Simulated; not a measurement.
# CH₆InP: single points with varied inputs, part 2 of 2

Gaussian basis; the settings change from run to run. Earlier steps stand in the parts before.

### 6 B2GP-PLYP/ANO-RCC-VTZP

Set apart from the defaults: atoms shaken by 0.03 Å.

The input, in.yaml:

```yaml
crystal:
  periodic: [false, false, false]
  atoms:
    - {symbol: C, position_ang: [-0.934388, 1.071089, -0.939863]}
    - {symbol: In, position_ang: [0.708771, -0.165206, -0.396696]}
    - {symbol: P, position_ang: [0.342084, -1.962134, 1.341986]}
    - {symbol: H, position_ang: [-1.065192, 1.146911, -2.033104]}
    - {symbol: H, position_ang: [-1.907393, 0.758113, -0.449374]}
    - {symbol: H, position_ang: [-0.760005, 2.059223, -0.539406]}
    - {symbol: H, position_ang: [2.202775, -0.172681, -1.171962]}
    - {symbol: H, position_ang: [1.630297, -1.715986, 1.974262]}
    - {symbol: H, position_ang: [-0.342725, -1.033019, 2.247798]}
basis:
  gaussian: {orbitals: ANO-RCC-VTZP}
hamiltonian: {xc: {name: B2GP-PLYP}}
output: {forces: true}
```

The run is started by

```console
dft run in.yaml --threads 2 --pin off --events-out ev --progress --plain --max-ram 4352MiB
```

Standard output, shortened:

```text
Functional definition: B2GP-PLYP
  name "B2GP-PLYP"
  cite "Karton, Tarnopolsky, Lamère, Schatz & Martin, J. Phys. Chem. A 112, 12868 (2008) doi:10.1021/jp801805p"
  cite "Becke, Phys. Rev. A 38, 3098 (1988) doi:10.1103/PhysRevA.38.3098"
  cite "Lee, Yang & Parr, Phys. Rev. B 37, 785 (1988) doi:10.1103/PhysRevB.37.785"
[...]
1411 factors; integrals over basis functions are off by at most 1.1e-3 eV
[...]
mean field -170438.17896905 eV, -6263.4875499654 hartree, gradient 1.5e-6 eV, S^2 0.000000; 0 other end points of the search recorded, 0 dependent functions left out
24 core orbitals not correlated: weight in the atoms' cores, before any rotation towards them, 1.000 or more for the frozen orbitals, at most 0.000 for the correlated occupied ones
reference -170438.17913106 eV, -6263.4875559193 hartree; 14, 14 occupied and 178, 178 virtual orbitals, 1411 factors
second order -26.09480240 eV of doubles, -0.00000000 eV of singles
[...]
Total energy: -170447.57325992 eV, -6263.8327837875 hartree
Relativity: scalar
Atom 0 at    -0.934388     1.071089    -0.939863 Å, force    -1.599512    -0.162837     0.235888 eV/Å
Atom 1 at     0.708771    -0.165206    -0.396696 Å, force    -0.288030    -0.487695     0.271574 eV/Å
Atom 2 at     0.342084    -1.962134     1.341986 Å, force     0.321478     0.989962     0.967283 eV/Å
Atom 3 at    -1.065192     1.146911    -2.033104 Å, force     0.033689    -0.039576     0.600250 eV/Å
Atom 4 at    -1.907393     0.758113    -0.449374 Å, force     1.197647     0.093404    -0.774909 eV/Å
Atom 5 at    -0.760005     2.059223    -0.539406 Å, force     0.207138     0.390373    -0.094483 eV/Å
Atom 6 at     2.202775    -0.172681    -1.171962 Å, force     0.426993     0.074738    -0.209780 eV/Å
Atom 7 at     1.630297    -1.715986     1.974262 Å, force    -0.679686    -0.200096    -0.379902 eV/Å
Atom 8 at    -0.342725    -1.033019     2.247798 Å, force     0.380283    -0.658273    -0.615922 eV/Å
Dipole moment:    -0.025926     0.294807    -0.106366 e Å
```

Wall time 45 s (2 threads of Arm Neoverse V2, shared host); peak memory 0.87 GiB.

Largest force 1.625 eV/Å, dipole 1.51 D.

### 7 B3LYP/STO-3G

This run has charge -1, multiplicity 2, atoms shaken by 0.15 Å, the search for lower states set to off.

The input, in.yaml:

```yaml
crystal:
  periodic: [false, false, false]
  atoms:
    - {symbol: C, position_ang: [-1.057574, 1.117920, -0.938478]}
    - {symbol: In, position_ang: [0.864620, -0.221738, -0.427396]}
    - {symbol: P, position_ang: [0.421703, -1.715439, 1.304728]}
    - {symbol: H, position_ang: [-0.975413, 1.074652, -2.201602]}
    - {symbol: H, position_ang: [-1.795906, 0.930923, -0.480187]}
    - {symbol: H, position_ang: [-0.782861, 1.976763, -0.539634]}
    - {symbol: H, position_ang: [2.233737, -0.072607, -1.471038]}
    - {symbol: H, position_ang: [1.520474, -1.585645, 2.266543]}
    - {symbol: H, position_ang: [-0.184992, -1.178558, 2.109572]}
basis:
  gaussian: {orbitals: STO-3G}
total_charge: -1
magnetization: {spin_polarized: true, initial_magnetization: 1}
hamiltonian: {xc: {name: B3LYP}}
scf: {lower_state_search: off}
```

Launched as before.

Standard output, shortened:

```text
Functional definition: B3LYP
  name "B3LYP"
  cite "Stephens, Devlin, Chabalowski & Frisch, J. Phys. Chem. 98, 11623 (1994) doi:10.1021/j100096a001"
  cite "Becke, Phys. Rev. A 38, 3098 (1988) doi:10.1103/PhysRevA.38.3098"
  cite "Lee, Yang & Parr, Phys. Rev. B 37, 785 (1988) doi:10.1103/PhysRevB.37.785"
  cite "Vosko, Wilk & Nusair, Can. J. Phys. 58, 1200 (1980) doi:10.1139/p80-159"
[...]
612 factors; integrals over basis functions are off by at most 5.5e-5 eV
[...]
mean field -164990.13361511 eV, -6063.2755760260 hartree, gradient 3.9e-6 eV, S^2 0.754779; 0 other end points of the search recorded, 0 dependent functions left out
reference -164990.13380502 eV, -6063.2755830052 hartree; 39, 38 occupied and 8, 9 virtual orbitals, 612 factors
Total energy: -164990.13380502 eV, -6063.2755830052 hartree
Checks for a lower state left out: stability, starts, cluster_reference, orbital_swaps, neighbouring_geometries, increment
```

Wall time 0.85 s (2 threads of Arm Neoverse V2, shared host).

⟨S²⟩ 0.755.

### 8 B2PLYP/STO-3G

Options: atoms shaken by 0.08 Å.

The input, in.yaml:

```yaml
crystal:
  periodic: [false, false, false]
  atoms:
    - {symbol: C, position_ang: [-0.791454, 1.111756, -0.842619]}
    - {symbol: In, position_ang: [0.847001, -0.245440, -0.412822]}
    - {symbol: P, position_ang: [0.247139, -1.851010, 1.528235]}
    - {symbol: H, position_ang: [-0.896746, 1.262642, -1.859354]}
    - {symbol: H, position_ang: [-1.869741, 0.621661, -0.412987]}
    - {symbol: H, position_ang: [-0.733181, 2.004262, -0.620001]}
    - {symbol: H, position_ang: [2.281695, -0.230215, -1.236768]}
    - {symbol: H, position_ang: [1.554735, -1.800808, 2.041342]}
    - {symbol: H, position_ang: [-0.325046, -0.893876, 2.199784]}
basis:
  gaussian: {orbitals: STO-3G}
hamiltonian: {xc: {name: B2PLYP}}
```

Launched as before.

Standard output, shortened:

```text
Functional definition: B2PLYP
  name "B2PLYP"
  cite "Grimme, J. Chem. Phys. 124, 034108 (2006) doi:10.1063/1.2148954"
  cite "Becke, Phys. Rev. A 38, 3098 (1988) doi:10.1103/PhysRevA.38.3098"
  cite "Lee, Yang & Parr, Phys. Rev. B 37, 785 (1988) doi:10.1103/PhysRevB.37.785"
[...]
611 factors; integrals over basis functions are off by at most 7.1e-5 eV
[...]
mean field -164976.63937670 eV, -6062.7796719111 hartree, gradient 7.3e-6 eV, S^2 0.000000; 0 other end points of the search recorded, 0 dependent functions left out
24 core orbitals not correlated: weight in the atoms' cores, before any rotation towards them, 1.000 or more for the frozen orbitals, at most 0.000 for the correlated occupied ones
reference -164976.63950014 eV, -6062.7796764474 hartree; 14, 14 occupied and 9, 9 virtual orbitals, 611 factors
second order -4.04705425 eV of doubles, -0.00000000 eV of singles
Total energy: -164977.73220478 eV, -6062.8198326025 hartree
```

Wall time 1.1 s (2 threads of Arm Neoverse V2, shared host).

### 9 wB97/def2-mTZVP

Set apart from the defaults: charge +1, multiplicity 2, a grid of angular degree 47, high accuracy, the search for lower states set to off.

The input, in.yaml:

```yaml
crystal:
  periodic: [false, false, false]
  atoms:
    - {symbol: C, position_ang: [-0.934397, 1.089757, -0.928583]}
    - {symbol: In, position_ang: [0.695574, -0.214400, -0.400640]}
    - {symbol: P, position_ang: [0.363326, -1.932828, 1.384762]}
    - {symbol: H, position_ang: [-1.042910, 1.144030, -2.013048]}
    - {symbol: H, position_ang: [-1.871042, 0.749957, -0.487205]}
    - {symbol: H, position_ang: [-0.720747, 2.096571, -0.561684]}
    - {symbol: H, position_ang: [2.213668, -0.187989, -1.230490]}
    - {symbol: H, position_ang: [1.628400, -1.700057, 1.987397]}
    - {symbol: H, position_ang: [-0.331870, -1.045041, 2.249492]}
basis:
  gaussian: {orbitals: def2-mTZVP, final_grid: {core_spheres: 20, valence_spheres: 16, degree: 47}}
total_charge: 1
magnetization: {spin_polarized: true, initial_magnetization: 1}
hamiltonian: {xc: {name: wB97}}
accuracy: high
scf: {lower_state_search: off}
output: {forces: true}
```

Launched as before.

Standard output, shortened:

```text
Functional definition: wB97
  name "wB97"
  cite "Chai & Head-Gordon, J. Chem. Phys. 128, 084106 (2008) doi:10.1063/1.2834918"
  cite "Becke, J. Chem. Phys. 107, 8554 (1997) doi:10.1063/1.475007"
[...]
  # The coefficients of nought are those of the uniform gas.
[...]
      + integral(e_c_pw_opposite_spin*poly(b97_u_opposite, 1, cos1, cos2, cos3, cos4))
[...]
2061 factors; integrals over basis functions are off by at most 4.0e-9 eV
648 factors; integrals over basis functions are off by at most 2.4e-9 eV
[...]
mean field -15589.06969880 eV, -572.8877447799 hartree, gradient 4.2e-8 eV, S^2 0.763093; 0 other end points of the search recorded, 0 dependent functions left out
[...]
reference -15589.06969762 eV, -572.8877447366 hartree; 24, 23 occupied and 71, 72 virtual orbitals, 2061 factors
Total energy: -15589.06969762 eV, -572.8877447366 hartree
Atom 0 at    -0.934397     1.089757    -0.928583 Å, force    -0.345560    -0.156839     0.738730 eV/Å
Atom 1 at     0.695574    -0.214400    -0.400640 Å, force     0.247534     1.285962    -2.354766 eV/Å
Atom 2 at     0.363326    -1.932828     1.384762 Å, force     0.176528     0.346311     0.826144 eV/Å
Atom 3 at    -1.042910     1.144030    -2.013048 Å, force     0.240588    -0.279494    -0.046427 eV/Å
Atom 4 at    -1.871042     0.749957    -0.487205 Å, force    -0.059923     0.120901    -0.081176 eV/Å
Atom 5 at    -0.720747     2.096571    -0.561684 Å, force     0.076168    -0.077782     0.074221 eV/Å
Atom 6 at     2.213668    -0.187989    -1.230490 Å, force    -0.079316    -0.371748     0.559777 eV/Å
Atom 7 at     1.628400    -1.700057     1.987397 Å, force    -0.165750    -0.378992     0.137492 eV/Å
Atom 8 at    -0.331870    -1.045041     2.249492 Å, force    -0.090269    -0.488319     0.146007 eV/Å
Dipole moment:    -0.108970    -0.333961     0.620882 e Å
Checks for a lower state left out: stability, starts, cluster_reference, orbital_swaps, neighbouring_geometries, increment
```

Wall time 7.5 s (2 threads of Arm Neoverse V2, shared host); peak memory 0.26 GiB.

Largest force 2.694 eV/Å, ⟨S²⟩ 0.763.

### 10 All runs side by side

| level | charge | multiplicity | geometry | functions | energy (eV) | time |
| --- | --- | --- | --- | --- | --- | --- |
| r2SCAN50/def2-TZVPP | 0 | 1 | shaken | 207 | -15596.263 | 29 s |
| B2GP-PLYP/def2-TZVPP | 0 | 1 | relaxed | 207 | -15584.671 | 14 s |
| wB97X-V/ANO-RCC-VTZP | 0 | 1 | relaxed | 216 | -170465.877 | 47 s |
| SVWN5/def2-mTZVPP | 0 | 1 | scaled | 112 | -15537.969 | 1.7 s |
| B2GP-PLYP/ANO-RCC-VTZP | 0 | 1 | shaken | 216 | -170447.573 | 45 s |
| B3LYP/STO-3G | -1 | 2 | shaken | 47 | -164990.134 | 0.85 s |
| B2PLYP/STO-3G | 0 | 1 | shaken | 47 | -164977.732 | 1.1 s |
| wB97/def2-mTZVP | 1 | 2 | relaxed | 95 | -15589.070 | 7.5 s |

### 11 Outcome

The summary covers parts 1 to 2.

| quantity | value |
| --- | --- |
| runs | 8 |
| quickest | B3LYP/STO-3G, 0.85 s |
| slowest | wB97X-V/ANO-RCC-VTZP, 47 s |
| spread of total energies, same state and geometry | 154881.2 eV |
| dipole, same state and geometry | 1.26 to 1.36 D |

What this shows: Run time spans a factor of 55, from B3LYP/STO-3G to wB97X-V/ANO-RCC-VTZP. The jobs differ in tasks and options as well as level. The totals spread over 154881 eV; they can't be compared across methods or bases. Some of these runs are scalar-relativistic and others not, which shifts the totals of all-electron atoms past neon by eV; core potentials, where a basis has them, take the core out of the total altogether. At the PBE0-D4/def2-TZVP geometry and in the same state, runs without warnings or point charges leave forces up to 0.29 eV/Å (B2GP-PLYP/def2-TZVPP), against 1.6 eV/Å where the atoms were moved.
